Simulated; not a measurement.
# MnF (triplet): from Hartree-Fock to the top rungs, def2-SVP

Aim: climb from Hartree-Fock through coupled cluster and multireference methods for MnF (triplet) at one geometry and basis, and see what each rung misses.

Method: def2-SVP, core rule «outside noble gas», up to 10 orbitals frozen; program: unnamed code, Gaussian basis.

Plan: UHF; CCSD(T) on ROHF; CCSD(T) on UHF; CISD; CCSDT(Q) on UHF; CASSCF and MRCISD+Q, 14 electrons in 10 orbitals; CASSCF and NEVPT2, 14 electrons in 10 orbitals.

20 further runs of the same task are left out: 4 for a known fault of the program, 8 that didn't finish, 8 set aside as unsound or not needed.

## 1. The system

The geometry is a PBE0/def2-TZVP stationary point (not a proven minimum) of the parent state, kept for this charge and spin.

2 atoms, charge 0, spin multiplicity 3.

Atoms are counted from 1 here; the program's logs count them from 0.

Bond lengths: Mn1–F2 1.786 Å.

As a file:

```xyz
2

Mn    0.00000    0.00000    0.00000
F     0.00000    0.00000    1.78560
```

In the tables R marks a restricted open-shell determinant and U an unrestricted one; 'valence' is the active space of 14 electrons in 10 orbitals; energies count from the table's Hartree-Fock row.

## 2. UHF

Contents of in.yaml:

```yaml
crystal:
  periodic: [false, false, false]
  atoms:
    - {symbol: Mn, position_ang: [0.000000, 0.000000, 0.000000]}
    - {symbol: F, position_ang: [0.000000, 0.000000, 1.785600]}
basis:
  gaussian: {orbitals: def2-SVP}
magnetization: {spin_polarized: true, initial_magnetization: 2}
hamiltonian: {xc: hf}
output: {orbitals: {seedname: orbitals}}
```

Launch:

```bash
$ dft run in.yaml --threads 1 --pin off --events-out ev --progress --plain --max-ram 2393MiB
```

Standard output, cut to the lines that bear on the results:

```text
Functional definition: HF
  name "HF"
  cite "Fock, Z. Phys. 61, 126 (1930) doi:10.1007/BF01340294"
  parent pbe
[...]
483 factors; integrals over basis functions are off by at most 5.9e-4 eV
[...]
mean field -33985.99632028 eV, -1248.9623282346 hartree, gradient 4.5e-6 eV, S^2 3.924726; 8 other end points of the search recorded, 0 dependent functions left out
reference -33985.99632028 eV, -1248.9623282346 hartree; 18, 16 occupied and 27, 29 virtual orbitals, 483 factors
Total energy: -33985.99632028 eV, -1248.9623282346 hartree
```

Wall time 34 s (1 thread of AMD EPYC, shared host).

From the report: ⟨S²⟩ of the determinant 3.925 (pure triplet: 2.00). The determinant is far from a pure spin state, so its energy mixes those of several spin states (harmless only where they are near-degenerate, as at dissociation).

## 3. CCSD(T) on ROHF

Contents of in.yaml:

```yaml
crystal:
  periodic: [false, false, false]
  atoms:
    - {symbol: Mn, position_ang: [0.000000, 0.000000, 0.000000]}
    - {symbol: F, position_ang: [0.000000, 0.000000, 1.785600]}
basis:
  gaussian: {orbitals: def2-SVP}
magnetization: {spin_polarized: false, initial_magnetization: 2}
correlation: {method: ccsd_t, electrons: outside_noble_gas}
```

Launched as before.

Standard output, cut to the lines that bear on the results:

```text
Functional definition: HF
  name "HF"
  cite "Fock, Z. Phys. 61, 126 (1930) doi:10.1007/BF01340294"
  parent pbe
[...]
483 factors; integrals over basis functions are off by at most 5.9e-4 eV
[...]
mean field -33983.24644529 eV, -1248.8612721926 hartree, gradient 2.2e-6 eV, S^2 2.000000; 56 other end points of the search recorded, 0 dependent functions left out
[...]
determinant -33983.24644529 eV, -1248.8612721926 hartree, with singles and doubles -33991.42852165 eV, -1249.1619579530 hartree
determinant -33983.24159480 eV, -1248.8610939406 hartree, with singles and doubles -33991.42692737 eV, -1249.1618993641 hartree
determinant -33983.20791835 eV, -1248.8598563537 hartree, with singles and doubles -33991.42355428 eV, -1249.1617754055 hartree
determinant -33983.05779390 eV, -1248.8543393819 hartree, with singles and doubles -33991.37345263 eV, -1249.1599342037 hartree
[...]
determinant -33982.38589591 eV, -1248.8296475862 hartree, with singles and doubles -33992.58127954 eV, -1249.2043210240 hartree
determinant -33982.29573492 eV, -1248.8263342309 hartree, with singles and doubles -33992.23302569 eV, -1249.1915229311 hartree
unrestricted determinant -33985.99632028 eV, -1248.9623282346 hartree, S^2 3.9247
10 core orbitals not correlated: weight in the atoms' cores, before any rotation towards them, 0.998 or more for the frozen orbitals, at most 0.001 for the correlated occupied ones
reference -33982.39038135 eV, -1248.8298124233 hartree; 8, 6 occupied and 27, 29 virtual orbitals, 483 factors
second order -9.00810329 eV of doubles, -0.02113060 eV of singles
cycle   1  -10.33274883 eV  change   -3.1e-6 eV  update   8.6e-6
[...]
cycle   8  -10.33277466 eV  change   -3.2e-6 eV  update   4.9e-6
perturbative correction -0.66997348 eV, -0.0246210712 hartree
WARN: the results are in doubt because among natural orbitals the method converges to other amplitudes
Total energy: -33993.39312950 eV, -1249.2341559596 hartree
In doubt: among natural orbitals the method converges to other amplitudes
```

Run time: 7 min. Hardware: 1 thread of AMD EPYC, shared host.

From the report: correlation -11.0027 eV; T1 0.285; largest double amplitude 0.31. The program marks this result as in doubt; its last lines say why.

## 4. CCSD(T) on UHF

Edit in.yaml of step 3 so:

```diff
@@ -7,3 +7,3 @@
   gaussian: {orbitals: def2-SVP}
-magnetization: {spin_polarized: false, initial_magnetization: 2}
+magnetization: {spin_polarized: true, initial_magnetization: 2}
 correlation: {method: ccsd_t, electrons: outside_noble_gas}
```

The command is unchanged.

Standard output, cut to the lines that bear on the results:

```text
Functional definition: HF
  name "HF"
  cite "Fock, Z. Phys. 61, 126 (1930) doi:10.1007/BF01340294"
  parent pbe
[...]
483 factors; integrals over basis functions are off by at most 5.9e-4 eV
[...]
mean field -33985.99632028 eV, -1248.9623282346 hartree, gradient 7.0e-9 eV, S^2 3.924725; 30 other end points of the search recorded, 0 dependent functions left out
determinant -33985.99632028 eV, -1248.9623282346 hartree, with singles and doubles -33993.95385877 eV, -1249.2547623801 hartree
determinant -33985.91314429 eV, -1248.9592715733 hartree, with singles and doubles -33994.03196724 eV, -1249.2576328134 hartree
determinant -33985.89209008 eV, -1248.9584978452 hartree, with singles and doubles -33994.02929838 eV, -1249.2575347348 hartree
determinant -33985.22234282 eV, -1248.9338850875 hartree, with singles and doubles -33993.05327053 eV, -1249.2216663730 hartree
[...]
determinant -33984.10902461 eV, -1248.8929713980 hartree, with singles and doubles -33992.36360118 eV, -1249.1963214919 hartree
determinant -33984.91481766 eV, -1248.9225837465 hartree, with singles and doubles -33992.92565143 eV, -1249.2169764575 hartree
10 core orbitals not correlated: weight in the atoms' cores, before any rotation towards them, 0.998 or more for the frozen orbitals, at most 0.001 for the correlated occupied ones
reference -33985.99632028 eV, -1248.9623282346 hartree; 8, 6 occupied and 27, 29 virtual orbitals, 483 factors
second order -7.29706265 eV of doubles, -0.00000000 eV of singles
cycle   1  -9.22831904 eV  change   -1.7e-6 eV  update   7.0e-6
[...]
cycle  11  -9.22827764 eV  change    2.1e-6 eV  update   2.9e-7
perturbative correction -1.57076069 eV, -0.0577243905 hartree
WARN: the results are in doubt because among natural orbitals the method converges to other amplitudes
Total energy: -33996.79535861 eV, -1249.3591855733 hartree
In doubt: among natural orbitals the method converges to other amplitudes
```

Wall time 4.3 min (1 thread of AMD EPYC, shared host).

From the report: ⟨S²⟩ of the determinant 3.925 (pure triplet: 2.00); correlation -10.7990 eV; T1 0.057; largest double amplitude 0.43. The determinant is far from a pure spin state, so its energy mixes those of several spin states (harmless only where they are near-degenerate, as at dissociation). Mind the lines of doubt at the end of the log.

## 5. CISD

Contents of in.yaml:

```yaml
crystal:
  periodic: [false, false, false]
  atoms:
    - {symbol: Mn, position_ang: [0.000000, 0.000000, 0.000000]}
    - {symbol: F, position_ang: [0.000000, 0.000000, 1.785600]}
basis:
  gaussian: {orbitals: def2-SVP}
magnetization: {spin_polarized: false, initial_magnetization: 2}
correlation: {active_space: {ras: {orbitals: [6, 2, 27], electrons: 14, max_holes: 2, max_particles: 2}, fixed_orbitals: true}}
```

Same command.

Standard output, cut to the lines that bear on the results:

```text
Functional definition: HF
  name "HF"
  cite "Fock, Z. Phys. 61, 126 (1930) doi:10.1007/BF01340294"
  parent pbe
[...]
483 factors; integrals over basis functions are off by at most 5.9e-4 eV
[...]
mean field -33983.24644529 eV, -1248.8612721926 hartree, gradient 3.0e-6 eV, S^2 2.000000; 36 other end points of the search recorded, 0 dependent functions left out
reference -33983.24644529 eV, -1248.8612721926 hartree; 18, 16 occupied and 27, 29 virtual orbitals, 483 factors
state -33990.79837063 eV, -1249.1388003299 hartree
Total energy: -33990.79837063 eV, -1249.1388003299 hartree
```

Run time: 75 s. Hardware: 1 thread of AMD EPYC, shared host.

From the report: 114,835 determinants.

(Continued in part 2 of 2.)
